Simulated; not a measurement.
# A two-dimensional sheet of PtSe₂: a line through a two-coordinate scan, part 2 of 3

Aim: follow the energy of a two-dimensional sheet of PtSe₂ (3 atoms in the cell) along one coordinate, thickness: height of Se3 above Se1, all heights scaled alike, with the other held at lattice constant a of the sheet (both vectors scaled alike) = 3.855 Å.

DFT PBE+D3(BJ), scalar-relativistic, plane waves, PAW.

## 6. The run at (3.855 Å, 2.603 Å)

The COD entry's cell or inner coordinates are ideal or old and differ from later refinements, so a difference from it is no clean test against experiment.

Contents of input.yaml:

```yaml
crystal:
  lattice:
    - [3.855, 0.0, 0.0]
    - [-1.9275, 3.3385279316, 0.0]
    - [0.0, 0.0, 31.121290378]
  atoms:
    - { symbol: Se, position: [0.6666666667, 0.3333333333, 0.4581797546] }
    - { symbol: Pt, position: [0.0, 0.0, 0.5] }
    - { symbol: Se, position: [0.3333333333, 0.6666666667, 0.5418202454] }
  periodic: [true, true, false]
basis:
  ecutwfc: 420
kpoints:
  mp_grid: { grid: [9, 9, 1] }
hamiltonian:
  xc: pbe
  pseudopotentials: { kind: paw, paw: { folder: soft_1 } }
  dispersion: d3bj
scf:
  occupations: { method: gaussian, width: 0.02 }
output:
  forces: true
  stress: true
  eigenvalues: true
```

Command:

```sh
> dft run input.yaml --threads 1 --pin off --max-ram 3072MiB --backend cpu --events-out ev --progress --plain --runs-dir out
```

The log of the run:

```text
Warning: RAYON_NUM_THREADS=1 ignored (pool sized by the plan → 1); use --threads N
Engine: dft, aarch64-unknown-linux-gnu
Pseudopotentials: kind: paw
Pseudopotential: Se, paw, valence charge 16, recommended cutoff 420 eV (normal), <dir>
Pseudopotential: Pt, paw, valence charge 18, recommended cutoff 420 eV (normal), <dir>
Functional definition: PBE
  parameter kappa = 0.804
  parameter beta = 0.06672455060314922
  exchange = pbe_x(kappa = kappa, mu = beta*pi^2/3)
  correlation = pbe_c(beta = beta)
Crystal: 3 atoms, lattice volume = 400.532 Å³
Basis set: ecut = 420 eV, 7857 PW (Γ), exchange–correlation on 54×54×432 points (8 copies of the dense FFT grid, shifted against one another)
Bands: 30, of which v1, the nominal top of the filled ones, is band 25 counted from 1 (24 counted from 0)
Symmetry: 12 space group operations
Space group: P-3m1 (ITA 164), of the structure as read, at distance tolerance 7.4e-5 Å
k-points: 12 of 81
Non-local potential: Se, projectors of the file, l = 0: 2, l = 1: 2, l = 2: 3, l = 3: 1
Non-local potential: Pt, projectors of the file, l = 0: 3, l = 1: 2, l = 2: 2, l = 3: 1
PAW form: soft (Blöchl's): semilocal exchange-correlation on the pseudo side does not see the compensation charge
PAW one-centre angular grid: Se, 590 points (default); XC on 64 Gauss nodes
PAW one-centre angular grid: Pt, 590 points (default); XC on 64 Gauss nodes
Initial density: superposition of atomic densities (neutral atoms: chi_scale 0, normalization atom)
Initial wavefunctions: pseudopotential atomic-orbital guess
Functional: x = pbe(κ = 0.804, μ = 0.2195149727645171), c = pbe(β = 0.06672455060314922)
SCF iter   1: F=—  HF=-23465.638264 eV  |F-HF|=—  |Δ(HF+E_count)|=         —  Δρ=3.23e-2  dr2=4.78e0  ethr=3.10e-3  ⟨swp⟩=13.2  Hψ=2149  notcnv=0
preconditioner: auto → Resta (q_TF=auto, 1.929 Å⁻¹)  ε∞=2.0  [insulator: Δε(μ)=1.508 eV  Ē_g=8.895 eV  σ=0.020 eV  W_gap=1.00  n_scr=48 (ndim 8)  ℏωp=8.7 eV  f_vac=0.796  D(μ)=0.00/eV (n_scr^D=0)  ε∞_Penn≈2.0  vacuum switching on, ρ_ref=5.7e-3 e/Å³]
SCF iter   2: F=—  HF=-23465.628550 eV  |F-HF|=—  |Δ(HF+E_count)|=   9.71e-3  Δρ=2.28e-2  dr2=4.35e0  ethr=3.10e-3  ⟨swp⟩=4.4  Hψ=1017  notcnv=0  defer=12
SCF iter   3: F=—  HF=-23464.836541 eV  |F-HF|=—  |Δ(HF+E_count)|=   7.92e-1  Δρ=7.78e-3  dr2=1.01e-1  ethr=3.10e-3  ⟨swp⟩=3.1  Hψ=739  notcnv=0  defer=11
SCF iter   4: F=—  HF=-23464.818856 eV  |F-HF|=—  |Δ(HF+E_count)|=   1.77e-2  Δρ=8.16e-4  dr2=3.68e-3  ethr=2.01e-4  ⟨swp⟩=3.6  Hψ=784  notcnv=0  defer=12
SCF iter   5: F=—  HF=-23464.818212 eV  |F-HF|=—  |Δ(HF+E_count)|=   6.45e-4  Δρ=2.42e-4  dr2=1.58e-4  ethr=7.36e-6  ⟨swp⟩=3.4  Hψ=780  notcnv=0  defer=12
SCF iter   6: F=—  HF=-23464.818284 eV  |F-HF|=—  |Δ(HF+E_count)|=   7.16e-5  Δρ=5.82e-5  dr2=1.94e-5  ethr=3.15e-7  ⟨swp⟩=3.4  Hψ=809  notcnv=0  defer=12
SCF iter   7: F=—  HF=-23464.818393 eV  |F-HF|=—  |Δ(HF+E_count)|=   1.10e-4  Δρ=1.48e-5  dr2=1.42e-6  ethr=3.88e-8  ⟨swp⟩=2.8  Hψ=704  notcnv=0  defer=12
SCF iter   8: F=—  HF=-23464.818394 eV  |F-HF|=—  |Δ(HF+E_count)|=   9.87e-7  Δρ=5.27e-6  dr2=1.03e-7  ethr=2.84e-9  ⟨swp⟩=3.9  Hψ=811  notcnv=0  defer=12
SCF iter   9: F=-23464.818394 eV  HF=-23464.818394 eV  |F-HF|=1.15e-8  |Δ(HF+E_count)|=   7.94e-8  Δρ=1.63e-6  dr2=2.14e-8  ethr=2.00e-10  ⟨swp⟩=18.2  Hψ=1980  notcnv=0
SCF 1 converged in 9 iterations: F = -23464.818394 eV  dr2 = 2.14e-8
SCF converged after 9 iterations
Free energy (F): -23464.818394 eV
Harris-Foulkes:  -23464.818394 eV  (|F-HF|=1.15e-8)
Internal energy: -23464.818394 eV  (E = F + TS)
E sigma→0 (E₀):  -23464.818394 eV
Fermi energy:    -5.130925 eV
--- Per-component energies (eV) ---
  E_band       = -1843.104564
  E_kinetic    = 812.074959
  E_local      = -120919.898471  (includes V_loc(G=0)·N_el)
  E_nonlocal   = -504.286188
  E_hartree    = 59956.613280
  E_xc         = -400.136123
  E_vxc        = -448.887112  (∫ρ·V_xc dr)
  E_paw        = -13744.559302  (= ΣΔE_a)
  E_vpaw       = -695.349609  (= ΣTr[D̂ρ^β])
  E_aug_tail   = 0.000362  (compensation charges beyond the density's cutoff)
  E_ewald      = 51336.201389
  E_disp       = -0.828300  (pairwise vdW)
  E_smearing   = -0.000000  (= −TS)
  E_closure    = -0.000000  (closes the sum)
  Σ components = -23464.818394   (vs F -23464.818394, Δ=0.00e0)
--- Forces (eV/Å), atoms counted from 1 ---
  atom   1  Se     0.00000000     0.00000000     0.58102169
  atom   2  Pt     0.00000000     0.00000000     0.00000000
  atom   3  Se    -0.00000000    -0.00000000    -0.58102169
  max |Σ_I F_I| component: 1.11e-16 eV/Å
--- 2D stress c σ (N/m, compression-positive) ---
       -4.743888       0.000000       0.000000
        0.000000      -4.743888       0.000000
        0.000000       0.000000       0.000000
  P = ½ c Tr σ = -4.7439 N/m
--- Band table (eV; the first three rows and the last of 12) ---
  k-point 0: bands = ["-104.0761", "-58.2294", "-58.2294", "-58.1147", "-53.0821", "-53.0821", "-53.0810", "-53.0810", "-53.0470", "-53.0470", "-53.0448", "-53.0448", "-53.0332", "-53.0330", "-19.3224", "-17.7059", "-10.4796", "-10.4796", "-10.3505", "-8.3101", "-8.3101", "-6.8642", "-6.1970", "-5.8587", "-5.8587", "-3.0714", "-3.0714", "-1.4416 (-1.4416°)", "-0.4426", "-0.2562"]
  k-point 1: bands = ["-104.0761", "-58.2301", "-58.2296", "-58.1147", "-53.0820", "-53.0820", "-53.0811", "-53.0810", "-53.0469", "-53.0468", "-53.0450", "-53.0449", "-53.0332", "-53.0330", "-19.2104", "-17.7189", "-10.4794", "-10.4065", "-10.2428", "-8.4911", "-8.3980", "-7.2854", "-6.0043", "-5.8717", "-5.8705", "-3.7369", "-3.2211", "-0.9782 (-0.9782°)", "-0.2437", "0.2360"]
  k-point 2: bands = ["-104.0760", "-58.2318", "-58.2301", "-58.1146", "-53.0818", "-53.0817", "-53.0814", "-53.0810", "-53.0467", "-53.0464", "-53.0455", "-53.0450", "-53.0331", "-53.0330", "-18.9021", "-17.7563", "-10.4448", "-10.2276", "-10.0105", "-9.1001", "-8.5319", "-7.7363", "-6.1596", "-6.0887", "-5.8006", "-4.4884", "-3.3935", "-0.2337 (-0.2338°)", "-0.1056", "0.2624"]
  k-point 11: bands = ["-104.0760", "-58.2335", "-58.2335", "-58.1143", "-53.0819", "-53.0815", "-53.0815", "-53.0808", "-53.0472", "-53.0457", "-53.0457", "-53.0450", "-53.0329", "-53.0329", "-17.9121", "-17.9121", "-10.6686", "-10.1620", "-10.1620", "-8.9179", "-8.9179", "-8.0449", "-7.6970", "-6.6873", "-6.6873", "-4.0575", "-4.0575", "0.1313", "2.3471", "2.3471"]
  ° read free of the cell's end (the report's vacuum.weakly_bound_levels)
```

Run time: 11 s. Hardware: 1 thread of Arm Neoverse V1, shared host; peak memory 0.56 GiB.

From the log: gap on the mesh 1.28 eV; ionisation potential 5.77 eV; electron affinity 4.49 eV.

## 7. The run at (3.855 Å, 2.649 Å)

input.yaml, as its differences from that of step 6:

```diff
@@ -6,5 +6,5 @@
   atoms:
-    - { symbol: Se, position: [0.6666666667, 0.3333333333, 0.4581797546] }
+    - { symbol: Se, position: [0.6666666667, 0.3333333333, 0.4574407107] }
     - { symbol: Pt, position: [0.0, 0.0, 0.5] }
-    - { symbol: Se, position: [0.3333333333, 0.6666666667, 0.5418202454] }
+    - { symbol: Se, position: [0.3333333333, 0.6666666667, 0.5425592893] }
   periodic: [true, true, false]
```

Command:

```sh
> dft run input.yaml --threads 1 --pin off --max-ram 3072MiB --backend cpu --events-out ev --progress --plain --runs-dir out
```

The log of the run:

```text
[... 34 lines left out ...]
SCF 1 converged in 9 iterations: F = -23464.786609 eV  dr2 = 1.56e-8
SCF converged after 9 iterations
Free energy (F): -23464.786609 eV
Harris-Foulkes:  -23464.786609 eV  (|F-HF|=5.46e-9)
Internal energy: -23464.786609 eV  (E = F + TS)
E sigma→0 (E₀):  -23464.786609 eV
Fermi energy:    -5.151081 eV
--- Per-component energies (eV) ---
  E_band       = -1841.342263
  E_kinetic    = 811.386170
  E_local      = -120609.380211  (includes V_loc(G=0)·N_el)
  E_nonlocal   = -504.250599
  E_hartree    = 59802.362113
  E_xc         = -399.806949
  E_vxc        = -448.442387  (∫ρ·V_xc dr)
  E_paw        = -13744.569733  (= ΣΔE_a)
  E_vpaw       = -695.389215  (= ΣTr[D̂ρ^β])
  E_aug_tail   = 0.000356  (compensation charges beyond the density's cutoff)
  E_ewald      = 51180.297401
  E_disp       = -0.825158  (pairwise vdW)
  E_smearing   = -0.000000  (= −TS)
  E_closure    = 0.000000  (closes the sum)
  Σ components = -23464.786609   (vs F -23464.786609, Δ=0.00e0)
--- Forces (eV/Å), atoms counted from 1 ---
  atom   1  Se     0.00000000     0.00000000     0.79956439
  atom   2  Pt     0.00000000     0.00000000     0.00000000
  atom   3  Se    -0.00000000    -0.00000000    -0.79956439
  max |Σ_I F_I| component: 2.89e-18 eV/Å
--- 2D stress c σ (N/m, compression-positive) ---
       -5.241988      -0.000000       0.000000
        0.000000      -5.241988       0.000000
        0.000000       0.000000       0.000000
  P = ½ c Tr σ = -5.2420 N/m
--- Band table (eV; the first three rows and the last of 12) ---
  k-point 0: bands = ["-104.0361", "-58.1797", "-58.1797", "-58.0860", "-53.0653", "-53.0653", "-53.0643", "-53.0643", "-53.0325", "-53.0325", "-53.0306", "-53.0306", "-53.0198", "-53.0196", "-19.2259", "-17.7027", "-10.3550", "-10.3550", "-10.3138", "-8.2518", "-8.2518", "-6.8891", "-6.2077", "-5.8249", "-5.8249", "-3.1163", "-3.1163", "-1.4732 (-1.4732°)", "-0.4125", "-0.2674"]
  k-point 1: bands = ["-104.0361", "-58.1804", "-58.1799", "-58.0859", "-53.0652", "-53.0652", "-53.0644", "-53.0643", "-53.0324", "-53.0324", "-53.0308", "-53.0307", "-53.0197", "-53.0196", "-19.1162", "-17.7114", "-10.3626", "-10.2850", "-10.2039", "-8.4319", "-8.3373", "-7.2864", "-6.0212", "-5.8567", "-5.8344", "-3.7704", "-3.2617", "-1.0070 (-1.0071°)", "-0.2331", "0.2340"]
  k-point 2: bands = ["-104.0361", "-58.1821", "-58.1804", "-58.0858", "-53.0651", "-53.0650", "-53.0647", "-53.0643", "-53.0322", "-53.0320", "-53.0313", "-53.0308", "-53.0196", "-53.0195", "-18.8147", "-17.7373", "-10.3450", "-10.1163", "-9.9609", "-9.0496", "-8.4636", "-7.7135", "-6.1422", "-6.0425", "-5.8420", "-4.4983", "-3.4329", "-0.2458 (-0.2458°)", "-0.1118", "0.2757"]
  k-point 11: bands = ["-104.0360", "-58.1838", "-58.1838", "-58.0855", "-53.0651", "-53.0648", "-53.0648", "-53.0641", "-53.0327", "-53.0314", "-53.0314", "-53.0308", "-53.0195", "-53.0195", "-17.8581", "-17.8581", "-10.5706", "-10.0776", "-10.0776", "-8.8757", "-8.8757", "-7.9843", "-7.6945", "-6.6567", "-6.6567", "-4.0880", "-4.0880", "0.0360", "2.3052", "2.3052"]
  ° read free of the cell's end (the report's vacuum.weakly_bound_levels)
```

It took 11 s on 1 thread of Arm Neoverse V1, shared host; peak memory 0.56 GiB.

From the log: gap on the mesh 1.31 eV; ionisation potential 5.80 eV; electron affinity 4.50 eV.

## 8. Changed: ecutrho_ratio 9, mixing.algorithm broyden, mixing.beta 0.7, ecutwfc left out

input.yaml, as its differences from that of step 7:

```diff
@@ -11,3 +11,3 @@
 basis:
-  ecutwfc: 420
+  ecutrho_ratio: 9
 kpoints:
@@ -20,5 +20,6 @@
   occupations: { method: gaussian, width: 0.02 }
+  mixing: { algorithm: broyden, beta: 0.7 }
 output:
   forces: true
+  eigenvalues: true
   stress: true
-  eigenvalues: true
```

Command:

```sh
> dft run input.yaml --threads 1 --pin off --max-ram 3072MiB --backend cpu --events-out ev --progress --plain --runs-dir out
```

The log of the run:

```text
Warning: RAYON_NUM_THREADS=1 ignored (pool sized by the plan → 1); use --threads N
[... 9 set-up lines as earlier in the session ...]
Crystal: 3 atoms, lattice volume = 400.532 Å³
Basis set: ecut = 420 eV, 7857 PW (Γ), exchange–correlation on 80×80×640 points (8 copies of the dense FFT grid, shifted against one another)
Bands: 30, of which v1, the nominal top of the filled ones, is band 25 counted from 1 (24 counted from 0)
[... 2 set-up lines as earlier in the session ...]
k-points: 12 of 81
[... 8 set-up lines as earlier in the session ...]
SCF iter   1: F=—  HF=-23465.607139 eV  |F-HF|=—  |Δ(HF+E_count)|=         —  Δρ=3.24e-2  dr2=4.81e0  ethr=3.10e-3  ⟨swp⟩=14.2  Hψ=2249  notcnv=0
preconditioner: auto → Resta (q_TF=auto, 1.929 Å⁻¹)  ε∞=2.0  [insulator: Δε(μ)=1.487 eV  Ē_g=8.826 eV  σ=0.020 eV  W_gap=1.00  n_scr=48 (ndim 8)  ℏωp=8.7 eV  f_vac=0.795  D(μ)=0.00/eV (n_scr^D=0)  ε∞_Penn≈2.0  vacuum switching on, ρ_ref=5.6e-3 e/Å³]
SCF iter   2: F=—  HF=-23467.248125 eV  |F-HF|=—  |Δ(HF+E_count)|=    1.64e0  Δρ=3.97e-2  dr2=1.26e1  ethr=3.10e-3  ⟨swp⟩=5.0  Hψ=1098  notcnv=0  defer=12  κ⁻¹=1.0e0(r=1)
SCF iter   3: F=—  HF=-23464.792316 eV  |F-HF|=—  |Δ(HF+E_count)|=    2.46e0  Δρ=4.17e-3  dr2=4.36e-2  ethr=3.10e-3  ⟨swp⟩=4.0  Hψ=987  notcnv=0  defer=11  κ⁻¹=2.4e-3(r=2)
SCF iter   4: F=—  HF=-23464.787458 eV  |F-HF|=—  |Δ(HF+E_count)|=   4.86e-3  Δρ=1.31e-3  dr2=8.26e-3  ethr=8.72e-5  ⟨swp⟩=3.7  Hψ=865  notcnv=0  defer=12  κ⁻¹=4.2e-4(r=3)
SCF iter   5: F=—  HF=-23464.786450 eV  |F-HF|=—  |Δ(HF+E_count)|=   1.01e-3  Δρ=1.88e-4  dr2=1.53e-4  ethr=1.65e-5  ⟨swp⟩=3.1  Hψ=633  notcnv=0  defer=12  κ⁻¹=6.3e-6(r=4)
SCF iter   6: F=—  HF=-23464.786473 eV  |F-HF|=—  |Δ(HF+E_count)|=   2.33e-5  Δρ=6.31e-5  dr2=4.64e-5  ethr=3.06e-7  ⟨swp⟩=3.2  Hψ=638  notcnv=0  defer=12  κ⁻¹=5.9e-7(r=5)
SCF iter   7: F=—  HF=-23464.786577 eV  |F-HF|=—  |Δ(HF+E_count)|=   1.03e-4  Δρ=1.10e-5  dr2=4.12e-7  ethr=9.29e-8  ⟨swp⟩=2.9  Hψ=540  notcnv=0  defer=12  κ⁻¹=3.4e-8(r=6)
SCF iter   8: F=-23464.786577 eV  HF=-23464.786577 eV  |F-HF|=1.12e-8  |Δ(HF+E_count)|=   4.10e-7  Δρ=3.38e-6  dr2=2.97e-8  ethr=2.00e-10  ⟨swp⟩=19.2  Hψ=2234  notcnv=0
SCF 1 converged in 8 iterations: F = -23464.786577 eV  dr2 = 2.97e-8
SCF converged after 8 iterations
Stability not checked: this state was not tested for a lower state beside it, because the mixer in use, unlike msr1, does not test its closes by its own steps (another_mixer; see scf.mixing.algorithm and scf.lower_state_search)
Free energy (F): -23464.786577 eV
Harris-Foulkes:  -23464.786577 eV  (|F-HF|=1.12e-8)
Internal energy: -23464.786577 eV  (E = F + TS)
E sigma→0 (E₀):  -23464.786577 eV
Fermi energy:    -5.151140 eV
--- Per-component energies (eV) ---
  E_band       = -1841.348444
  E_kinetic    = 811.388056
  E_local      = -120609.405733  (includes V_loc(G=0)·N_el)
  E_nonlocal   = -504.249838
  E_hartree    = 59802.385667
  E_xc         = -399.807118
  E_vxc        = -448.442582  (∫ρ·V_xc dr)
  E_paw        = -13744.569836  (= ΣΔE_a)
  E_vpaw       = -695.391944  (= ΣTr[D̂ρ^β])
  E_aug_tail   = -0.000018  (compensation charges beyond the density's cutoff)
  E_ewald      = 51180.297401
  E_disp       = -0.825158  (pairwise vdW)
  E_smearing   = -0.000000  (= −TS)
  E_closure    = 0.000000  (closes the sum)
  Σ components = -23464.786577   (vs F -23464.786577, Δ=0.00e0)
--- Forces (eV/Å), atoms counted from 1 ---
  atom   1  Se     0.00000000     0.00000000     0.79955985
  atom   2  Pt    -0.00000000     0.00000000     0.00000000
  atom   3  Se    -0.00000000    -0.00000000    -0.79955985
  max |Σ_I F_I| component: 2.31e-18 eV/Å
--- 2D stress c σ (N/m, compression-positive) ---
       -5.241917       0.000000       0.000000
        0.000000      -5.241917       0.000000
        0.000000       0.000000       0.000000
  P = ½ c Tr σ = -5.2419 N/m
--- Band table (eV; the first three rows and the last of 12) ---
  k-point 0: bands = ["-104.0363", "-58.1799", "-58.1799", "-58.0862", "-53.0654", "-53.0654", "-53.0645", "-53.0645", "-53.0327", "-53.0327", "-53.0308", "-53.0308", "-53.0199", "-53.0197", "-19.2260", "-17.7028", "-10.3551", "-10.3551", "-10.3138", "-8.2519", "-8.2519", "-6.8892", "-6.2078", "-5.8250", "-5.8250", "-3.1164", "-3.1164", "-1.4732 (-1.4732°)", "-0.4126", "-0.2675"]
  k-point 1: bands = ["-104.0363", "-58.1806", "-58.1801", "-58.0861", "-53.0654", "-53.0653", "-53.0646", "-53.0645", "-53.0326", "-53.0325", "-53.0310", "-53.0308", "-53.0199", "-53.0197", "-19.1162", "-17.7114", "-10.3627", "-10.2851", "-10.2040", "-8.4320", "-8.3374", "-7.2864", "-6.0212", "-5.8567", "-5.8345", "-3.7705", "-3.2618", "-1.0071 (-1.0071°)", "-0.2332", "0.2339"]
  k-point 2: bands = ["-104.0363", "-58.1823", "-58.1806", "-58.0860", "-53.0652", "-53.0651", "-53.0649", "-53.0645", "-53.0324", "-53.0321", "-53.0314", "-53.0309", "-53.0198", "-53.0197", "-18.8148", "-17.7374", "-10.3451", "-10.1164", "-9.9610", "-9.0497", "-8.4637", "-7.7136", "-6.1423", "-6.0426", "-5.8420", "-4.4984", "-3.4330", "-0.2459 (-0.2459°)", "-0.1118", "0.2756"]
  k-point 11: bands = ["-104.0362", "-58.1840", "-58.1840", "-58.0857", "-53.0652", "-53.0649", "-53.0649", "-53.0643", "-53.0329", "-53.0315", "-53.0315", "-53.0310", "-53.0196", "-53.0196", "-17.8581", "-17.8581", "-10.5706", "-10.0777", "-10.0777", "-8.8758", "-8.8758", "-7.9844", "-7.6946", "-6.6568", "-6.6568", "-4.0881", "-4.0881", "0.0360", "2.3052", "2.3052"]
  ° read free of the cell's end (the report's vacuum.weakly_bound_levels)
```

Wall time 13 s (1 thread of Arm Neoverse V1, shared host); peak memory 0.93 GiB.

```tsv
run	ending	energy change	gap (eV)	force (eV/Å)	cycles	time
step 7	converged	0	1.31	0.80	9	11 s
variant	converged	0.0 meV/atom	1.31	0.80	8	13 s
```

Changing the numerical grids and mixing leaves the energy as it was (0.0 meV/atom).

[end of part 2 of 3]
